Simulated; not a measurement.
# Zr2Se3S3: relaxation, part 3 of 3

This session takes Zr2Se3S3 and sets out to relax the crystal.

DFT PBE+D3(BJ), scalar-relativistic, plane waves, PAW.

## 4. Variant: hubbard.sites [{species: Zr, l: d, u_eff: 8.0}], hubbard.double_counting amf

File input.yaml:

```yaml
crystal:
  lattice:
    - [5.275215947, 0.0, -0.029130751]
    - [0.0, 3.6782803308, 0.0]
    - [-1.0630059956, 0.0, 9.1558369061]
  atoms:
    - { symbol: Zr, position: [0.7158865222, 0.5, 0.3378325935] }
    - { symbol: Zr, position: [0.2825106797, 0.0, 0.6648393177] }
    - { symbol: Se, position: [0.4643057398, 0.0, 0.153198667] }
    - { symbol: Se, position: [0.237394792, 0.5, 0.4437293206] }
    - { symbol: Se, position: [0.7603864175, 0.0, 0.5594490361] }
    - { symbol: S, position: [0.125677382, 0.5, 0.8347200433] }
    - { symbol: S, position: [0.8935498431, 0.0, 0.178955376] }
    - { symbol: S, position: [0.5202886238, 0.5, 0.8272766459] }
basis:
  ecutwfc: 420
kpoints:
  mp_grid: { grid: [6, 8, 4] }
hamiltonian:
  xc: pbe
  dispersion: d3bj
  hubbard: { sites: [{ species: Zr, l: d, u_eff: 8.0 }], double_counting: amf }
scf:
  occupations: { method: gaussian, width: 0.02 }
output:
  forces: true
  eigenvalues: true
  stress: true
```

Command:

```
$ dft run input.yaml --threads 2 --pin off --max-ram 5120MiB --backend cpu --events-out ev --progress --plain --runs-dir out
```

The program printed, shortened:

```text
Warning: RAYON_NUM_THREADS=2 ignored (pool sized by the plan → 2); use --threads N
Zr: projections on atomic orbitals take those of the free atom [Ar 3d10] 4s2 4p6 4d2 5s2, of charge +0.00 (hamiltonian.pseudopotentials.projection_atoms); the dataset's partial waves leave at most 4.4e-6 of an orbital's norm unspanned inside its sphere
[...]
  atom   5  Se     0.01516105     0.00000000    -0.06609366
  atom   6  S      0.14063880    -0.00000000     0.04476513
  atom   7  S     -0.12189577     0.00000000    -0.08419336
  atom   8  S     -0.13226264     0.00000000     0.04602102
[...]
--- Stress (GPa, compression-positive) ---
       -0.377905      -0.000000      -0.100136
       -0.000000       1.271454      -0.000000
       -0.100136      -0.000000       0.073218
  P = ⅓ Tr σ = 0.3223 GPa (3.223 kbar)
--- Band table (eV; the first three rows and the last of 70) ---
[...]
Occupation matrices written to <dir>
```

Wall time 32 s (2 threads of Intel Xeon 6975P-C (Granite Rapids), shared host); peak memory 1.1 GiB.

```
    run     ending                                         energy change  pressure (GPa)  gap (eV)  force (eV/Å)  cycles     time
 step 3  converged                                                     0             0.0      0.33          0.01       -  2.5 min
variant  converged  -42.6 meV/atom (U changed: no physical gain or loss)             0.3      0.36          0.19      16     32 s
```

Changing the Hubbard U moves the energy by -42.6 meV/atom, and the pressure goes from 0.0 to 0.3 GPa, the gap on the mesh goes from 0.33 to 0.36 eV and the largest force goes from 0.01 to 0.19 eV/Å. The U term adds an energy of its own, so the shift says nothing about which run is better.

## 5. Second relaxation

File input.yaml:

```yaml
crystal:
  lattice:
    - [5.275215947, 0.0, -0.029130751]
    - [0.0, 3.6782803308, 0.0]
    - [-1.0630059956, 0.0, 9.1558369061]
  atoms:
    - { symbol: Zr, position: [0.7158865222, 0.5, 0.3378325935] }
    - { symbol: Zr, position: [0.2825106797, 0.0, 0.6648393177] }
    - { symbol: Se, position: [0.4643057398, 0.0, 0.153198667] }
    - { symbol: Se, position: [0.237394792, 0.5, 0.4437293206] }
    - { symbol: Se, position: [0.7603864175, 0.0, 0.5594490361] }
    - { symbol: S, position: [0.125677382, 0.5, 0.8347200433] }
    - { symbol: S, position: [0.8935498431, 0.0, 0.178955376] }
    - { symbol: S, position: [0.5202886238, 0.5, 0.8272766459] }
basis:
  ecutwfc: 420
kpoints:
  mp_grid: { grid: [6, 8, 4] }
hamiltonian:
  xc: pbe
  dispersion: d3bj
scf:
  occupations: { method: gaussian, width: 0.02 }
output:
  forces: true
  stress: true
  eigenvalues: true
relax:
  adjacent_minimum: "off"
  f_tol: 0.02
  max_steps: 70
  cell: { stress_tol: 0.1 }
```

Command:

```
$ dft run input.yaml --threads 2 --pin off --max-ram 5120MiB --backend cpu --events-out ev --progress --plain --runs-dir out
```

The program printed:

```text
Warning: RAYON_NUM_THREADS=2 ignored (pool sized by the plan → 2); use --threads N
[... 10 set-up lines as earlier in the session ...]
Crystal: 8 atoms, lattice volume = 177.543 Å³
Basis set: ecut = 420 eV, 3471 PW (Γ), exchange–correlation on 72×50×128 points (8 copies of the dense FFT grid, shifted against one another)
Bands: 54, of which v1, the nominal top of the filled ones, is band 45 counted from 1 (44 counted from 0)
[... 1 set-up line as earlier in the session ...]
Space group: Pm (ITA 6), of the structure as read, at distance tolerance 5.6e-5 Å
k-points: 70 of 192 (time reversal used)
[... 10 set-up lines as earlier in the session ...]
SCF iter   1: F=—  HF=-27493.022911 eV  |F-HF|=—  |Δ(HF+E_count)|=         —  Δρ=4.14e-3  dr2=7.37e-2  ethr=1.77e-3  ⟨swp⟩=6.3  Hψ=14436  notcnv=0
preconditioner: auto → Resta (q_TF=auto, 2.436 Å⁻¹)  ε∞=5.9  [insulator: Δε(μ)=0.476 eV  Ē_g=8.389 eV  σ=0.020 eV  W_gap=1.00  n_scr=48 (ndim 8)  ℏωp=18.5 eV  f_vac=0.045  D(μ)=0.00/eV (n_scr^D=0)  ε∞_Penn≈5.9]
SCF iter   2: F=—  HF=-27493.017076 eV  |F-HF|=—  |Δ(HF+E_count)|=   5.83e-3  Δρ=2.17e-3  dr2=1.03e-2  ethr=8.19e-5  ⟨swp⟩=2.0  Hψ=4896  notcnv=0  defer=217
SCF iter   3: F=—  HF=-27493.018811 eV  |F-HF|=—  |Δ(HF+E_count)|=   1.73e-3  Δρ=7.46e-4  dr2=1.23e-3  ethr=1.15e-5  ⟨swp⟩=2.0  Hψ=5035  notcnv=0  defer=217
SCF iter   4: F=—  HF=-27493.019169 eV  |F-HF|=—  |Δ(HF+E_count)|=   3.58e-4  Δρ=1.88e-4  dr2=7.92e-5  ethr=1.36e-6  ⟨swp⟩=2.0  Hψ=4682  notcnv=0  defer=217
SCF iter   5: F=—  HF=-27493.019138 eV  |F-HF|=—  |Δ(HF+E_count)|=   3.06e-5  Δρ=6.24e-5  dr2=9.68e-6  ethr=8.80e-8  ⟨swp⟩=2.0  Hψ=6576  notcnv=0  defer=217
SCF iter   6: F=—  HF=-27493.019142 eV  |F-HF|=—  |Δ(HF+E_count)|=   3.48e-6  Δρ=2.63e-5  dr2=1.73e-6  ethr=1.08e-8  ⟨swp⟩=2.0  Hψ=6583  notcnv=0  defer=217
SCF iter   7: F=—  HF=-27493.019143 eV  |F-HF|=—  |Δ(HF+E_count)|=   1.29e-6  Δρ=8.02e-6  dr2=1.84e-7  ethr=1.93e-9  ⟨swp⟩=2.0  Hψ=6578  notcnv=0  defer=217
SCF iter   8: F=-27493.019144 eV  HF=-27493.019144 eV  |F-HF|=6.18e-10  |Δ(HF+E_count)|=   2.49e-7  Δρ=2.99e-6  dr2=2.87e-8  ethr=1.11e-10  ⟨swp⟩=9.0  Hψ=15553  notcnv=0
SCF 1 converged in 8 iterations: F = -27493.019144 eV  dr2 = 2.87e-8
relax step   1: F+E_penalty+E_count = -27493.01914351 eV  Δ(F+E_penalty+E_count) = +0.000e0 eV  max|allowed force component| = 5.372e-3 eV/Å  Δτ_max = 0.0000 Å  P = -0.005 GPa  Ω = 177.543 Å³  (8 SCF iters, dr2 threshold 1.00e-7 eV, accepted)
[... 2 set-up lines as earlier in the session ...]
iter 1 solved again at ethr=3.96e-8 eV; its pass at ethr=3.10e-3 eV (dr2=3.57e-5 eV) is discarded
SCF iter   1: F=—  HF=-27493.019204 eV  |F-HF|=—  |Δ(HF+E_count)|=         —  Δρ=3.49e-6  dr2=3.08e-8  ethr=3.96e-8  ⟨swp⟩=3.0  Hψ=25821  notcnv=0
preconditioner: auto → Resta (q_TF=auto, 2.436 Å⁻¹)  ε∞=5.8  [insulator: Δε(μ)=0.334 eV  Ē_g=8.403 eV  σ=0.020 eV  W_gap=1.00  n_scr=48 (ndim 8)  ℏωp=18.5 eV  f_vac=0.045  D(μ)=0.00/eV (n_scr^D=0)  ε∞_Penn≈5.8]
SCF iter   2: F=—  HF=-27493.019144 eV  |F-HF|=—  |Δ(HF+E_count)|=   6.03e-5  Δρ=1.95e-6  dr2=1.09e-8  ethr=3.43e-11  ⟨swp⟩=3.0  Hψ=7502  notcnv=0
SCF iter   3: F=—  HF=-27493.019144 eV  |F-HF|=—  |Δ(HF+E_count)|=   7.08e-9  Δρ=1.26e-6  dr2=5.14e-9  ethr=1.22e-11  ⟨swp⟩=2.0  Hψ=4433  notcnv=0
SCF iter   4: F=—  HF=-27493.019144 eV  |F-HF|=—  |Δ(HF+E_count)|=   8.08e-9  Δρ=3.80e-7  dr2=6.10e-10  ethr=5.71e-12  ⟨swp⟩=2.0  Hψ=5106  notcnv=0
SCF iter   5: F=-27493.019144 eV  HF=-27493.019144 eV  |F-HF|=7.28e-12  |Δ(HF+E_count)|=  4.80e-10  Δρ=2.11e-7  dr2=7.55e-11  ethr=1.00e-12  ⟨swp⟩=4.0  Hψ=13374  notcnv=0
SCF 2 converged in 5 iterations: F = -27493.019144 eV  dr2 = 7.55e-11
relax step   2: F+E_penalty+E_count = -27493.01914353 eV  Δ(F+E_penalty+E_count) = -1.922e-8 eV  max|allowed force component| = 5.380e-3 eV/Å  Δτ_max = 0.0000 Å  P = -0.005 GPa  Ω = 177.543 Å³  stress off target by 1.56e-2 GPa  SCF on the basis re-selected at this cell (its energy is not comparable with the rows above)  (5 SCF iters)
basis re-selected at this cell: Δ(F+E_penalty+E_count) = -1.922e-8 eV, ΔP = -0.000 GPa vs the last step (what re-selecting the basis moved, of the pressure what is left beyond the Pulay correction that the steps carried, after the strain that the cell walked since its last selection, with what the two solves' SCF thresholds leave and, on support functions, any second-order correction that the steps lacked; it is no measure of the basis error at this ecutwfc). This SCF's stress stands 1.56e-2 GPa from its target on what of the cell is left free (relax.cell.stress_tol is 1.00e-1 GPa) and its largest allowed force component is 5.38e-3 eV/Å (relax.f_tol is 2.00e-2 eV/Å): within both
SCF converged after 5 iterations
Free energy (F): -27493.019144 eV
Harris-Foulkes:  -27493.019144 eV  (|F-HF|=7.28e-12)
Internal energy: -27493.019144 eV  (E = F + TS)
E sigma→0 (E₀):  -27493.019144 eV
Fermi energy:    9.280691 eV
--- Per-component energies (eV) ---
  E_band       = -1383.188328
  E_kinetic    = 1346.568604
  E_local      = -11513.044493  (includes V_loc(G=0)·N_el)
  E_nonlocal   = -1544.281220
  E_hartree    = 5393.927926
  E_xc         = -931.103985
  E_vxc        = -943.794801  (∫ρ·V_xc dr)
  E_paw        = -13441.333148  (= ΣΔE_a)
  E_vpaw       = 483.509579  (= ΣTr[D̂ρ^β])
  E_aug_tail   = -0.001735  (compensation charges beyond the density's cutoff)
  E_ewald      = -6800.697489
  E_disp       = -3.053604  (pairwise vdW)
  E_smearing   = -0.000000  (= −TS)
  E_closure    = 0.000000  (closes the sum)
  Σ components = -27493.019144   (vs F -27493.019144, Δ=0.00e0)
--- Forces (eV/Å), atoms counted from 1 ---
  atom   1  Zr     0.00209075    -0.00000000    -0.00343931
  atom   2  Zr    -0.00076669    -0.00000000     0.00217993
  atom   3  Se     0.00268692    -0.00000000    -0.00185139
  atom   4  Se    -0.00229329    -0.00000000    -0.00044911
  atom   5  Se     0.00125615    -0.00000000     0.00143800
  atom   6  S     -0.00042678    -0.00000000    -0.00175226
  atom   7  S     -0.00538009     0.00000000     0.00323045
  atom   8  S      0.00283137     0.00000000     0.00064296
  max |Σ_I F_I| component: 1.67e-6 eV/Å
--- Stress (GPa, compression-positive) ---
        0.003777      -0.000000      -0.002432
       -0.000000      -0.015606      -0.000000
       -0.002432      -0.000000      -0.002096
  P = ⅓ Tr σ = -0.0046 GPa (-0.046 kbar)
--- Band table (eV; the first three rows and the last of 70) ---
  k-point 0: bands = ["-40.1651", "-40.1119", "-38.9983", "-38.9247", "-38.9196", "-38.7089", "-38.7063", "-37.9730", "-37.9699", "-37.9607", "-37.9597", "-37.9555", "-37.9540", "-37.9521", "-37.9415", "-37.9392", "-37.9333", "-18.3128", "-18.2419", "-18.2049", "-18.1428", "-18.1234", "-18.0726", "-6.4705", "-5.9242", "-4.1253", "-2.9539", "-2.0187", "-1.8195", "2.8001", "3.1067", "3.9763", "4.2872", "4.3264", "4.9203", "5.5058", "6.3653", "6.9891", "7.5009", "7.6815", "7.7330", "8.1071", "8.1216", "8.6714", "9.1136", "9.6488", "10.0396", "11.8029", "11.9256", "11.9638", "12.2934", "12.4521", "12.4885", "12.4912"]
  k-point 1: bands = ["-40.1651", "-40.1119", "-38.9983", "-38.9247", "-38.9196", "-38.7089", "-38.7063", "-37.9730", "-37.9699", "-37.9607", "-37.9597", "-37.9555", "-37.9540", "-37.9521", "-37.9415", "-37.9392", "-37.9333", "-18.3127", "-18.2420", "-18.2049", "-18.1428", "-18.1234", "-18.0726", "-6.4528", "-5.9532", "-4.1083", "-2.9539", "-2.0206", "-1.8195", "2.8349", "3.1234", "3.5498", "4.3215", "4.7799", "4.9182", "5.5042", "6.3898", "7.0068", "7.4304", "7.6557", "7.6846", "8.0947", "8.1102", "8.6554", "9.0719", "9.5650", "10.1103", "11.7528", "11.9027", "11.9921", "12.3489", "12.4087", "12.4742", "12.4761"]
  k-point 2: bands = ["-40.1651", "-40.1119", "-38.9983", "-38.9247", "-38.9196", "-38.7089", "-38.7063", "-37.9730", "-37.9699", "-37.9607", "-37.9597", "-37.9555", "-37.9540", "-37.9521", "-37.9415", "-37.9392", "-37.9333", "-18.3127", "-18.2420", "-18.2049", "-18.1428", "-18.1233", "-18.0726", "-6.4330", "-5.9839", "-4.0915", "-2.9538", "-2.0224", "-1.8196", "2.9163", "3.0905", "3.3271", "4.3222", "4.9161", "5.0705", "5.5026", "6.4775", "7.0247", "7.2174", "7.6398", "7.6877", "8.0690", "8.1139", "8.6497", "9.0297", "9.5162", "10.1493", "11.7115", "11.8974", "12.0213", "12.2865", "12.4380", "12.4449", "12.5332"]
  k-point 69: bands = ["-40.1553", "-40.1030", "-38.9982", "-38.9244", "-38.9200", "-38.7082", "-38.7056", "-37.9736", "-37.9697", "-37.9608", "-37.9593", "-37.9559", "-37.9532", "-37.9518", "-37.9417", "-37.9386", "-37.9325", "-18.4123", "-18.3405", "-18.2611", "-18.2010", "-18.1057", "-18.0584", "-5.9886", "-5.3875", "-3.1569", "-3.1351", "-2.6472", "-2.2779", "3.4110", "3.6506", "4.7460", "4.7773", "5.0593", "5.2258", "5.2943", "5.5226", "5.6681", "5.7819", "6.7613", "6.8007", "7.0688", "7.1192", "7.4547", "7.4946", "9.6956", "10.0927", "11.6684", "11.6913", "11.7970", "11.8690", "12.5260", "12.6710", "13.0651"]
--- Relaxed structure (1 steps of the walk, 1 accepted, 1 SCFs on fresh bases) ---
  F+E_penalty+E_count = -27493.01914353 eV   max|allowed force component| = 5.380e-3 eV/Å   (the final SCF, on the basis selected at the relaxed cell)
  cell:  # Å, volume = 177.5434 Å³
    - [5.275215947, 0.0, -0.029130751]
    - [0.0, 3.6782803308, 0.0]
    - [-1.0630059956, 0.0, 9.1558369061]
  atoms:
    - { symbol: Zr, position: [0.7158865222, 0.5, 0.33783259349999994] }
    - { symbol: Zr, position: [0.2825106797, 0.0, 0.6648393176999999] }
    - { symbol: Se, position: [0.46430573980000006, 0.0, 0.15319866699999998] }
    - { symbol: Se, position: [0.23739479200000002, 0.5, 0.4437293205999999] }
    - { symbol: Se, position: [0.7603864175000001, 0.0, 0.5594490360999999] }
    - { symbol: S, position: [0.125677382, 0.5, 0.8347200432999999] }
    - { symbol: S, position: [0.8935498431, 0.0, 0.17895537599999997] }
    - { symbol: S, position: [0.5202886238, 0.5, 0.8272766458999999] }
```

Wall time 31 s (2 threads of Intel Xeon 6975P-C (Granite Rapids), shared host); peak memory 0.82 GiB.

Step by step:

| step | E - E(step 1) (eV/cell) | largest force component (eV/Å) | pressure (GPa) | volume (Å³) |
| --- | --- | --- | --- | --- |
| 1 | 0.0000 | 0.0054 | 0.00 | 177.54 |
| 2 | 0.0000 | 0.0054 | 0.00 | 177.54 |

Step 1 is the start. Step 2 repeats the geometry before it on a plane-wave basis chosen anew for that cell, so its energy need not be comparable with the rows above.

|  | before | after | change |
| --- | --- | --- | --- |
| a (Å) | 5.275 | 5.275 | 0.0 % |
| b (Å) | 3.678 | 3.678 | 0.0 % |
| c (Å) | 9.217 | 9.217 | 0.0 % |
| volume (Å³/atom) | 22.19 | 22.19 | 0.0 % |
| shortest distance (Å) | 2.091 | 2.091 | 0.0 % |
| space group (0.01 Å) | Pm | Pm | same |

The run keeps the 2 symmetry operations of the start, so it could not have lowered the symmetry.

## 6. Variant: dispersion d4

input.yaml, as its differences from that of step 5:

```diff
@@ -20,3 +20,3 @@
   xc: pbe
-  dispersion: d3bj
+  dispersion: d4
 scf:
@@ -25,8 +25,3 @@
   forces: true
+  eigenvalues: true
   stress: true
-  eigenvalues: true
-relax:
-  adjacent_minimum: "off"
-  f_tol: 0.02
-  max_steps: 70
-  cell: { stress_tol: 0.1 }
```

Command:

```
$ dft run input.yaml --threads 2 --pin off --max-ram 5120MiB --backend cpu --events-out ev --progress --plain --runs-dir out
```

The program printed, shortened:

```text
Warning: RAYON_NUM_THREADS=2 ignored (pool sized by the plan → 2); use --threads N
[...]
[... 5 set-up lines as earlier in the session ...]
[...]
Crystal: 8 atoms, lattice volume = 177.543 Å³
[...]
  atom   5  Se     0.00134105    -0.00000000    -0.00415223
  atom   6  S      0.00674447    -0.00000000    -0.00277331
  atom   7  S     -0.01695625     0.00000000     0.00497077
  atom   8  S     -0.00568023     0.00000000    -0.00216901
[...]
--- Stress (GPa, compression-positive) ---
        0.611011      -0.000000       0.006717
       -0.000000       0.511215      -0.000000
        0.006716      -0.000000       0.492954
  P = ⅓ Tr σ = 0.5384 GPa (5.384 kbar)
--- Band table (eV; the first three rows and the last of 70) ---
[...]
```

It took 15 s on 2 threads of Intel Xeon 6975P-C (Granite Rapids), shared host; peak memory 0.79 GiB.

```
    run     ending                                    energy change  pressure (GPa)  gap (eV)  force (eV/Å)  cycles  time
 step 5  converged                                                0             0.0      0.33          0.01       -  31 s
variant  converged  +57.3 meV/atom (offset of the dispersion model)             0.5      0.33          0.02       8  15 s
```

Changing the dispersion term moves the energy by +57.3 meV/atom, and the pressure goes from 0.0 to 0.5 GPa.

## 7. What came out

The summary covers parts 1 to 3. Changes of volume or cell count from the first structure of part 1.

| quantity | value |
| --- | --- |
| relaxed cell | a = 5.275 Å, b = 3.678 Å, c = 9.217 Å, α = 90.00°, β = 96.94°, γ = 90.00° |
| space group (0.01 Å) | Pm (No. 6) |
| volume | 22.19 Å³/atom |
| step 4, run with hubbard.sites [{species: Zr, l: d, u_eff: 8.0}], hubbard.double_counting amf (against step 3) | -42.6 meV/atom; the pressure goes from 0.0 to 0.3 GPa; the gap on the mesh goes from 0.33 to 0.36 eV |
| step 6, run with dispersion d4 (against step 5) | +57.3 meV/atom; the pressure goes from 0.0 to 0.5 GPa |

In words: Relaxation lowered the volume by 8.1 %.
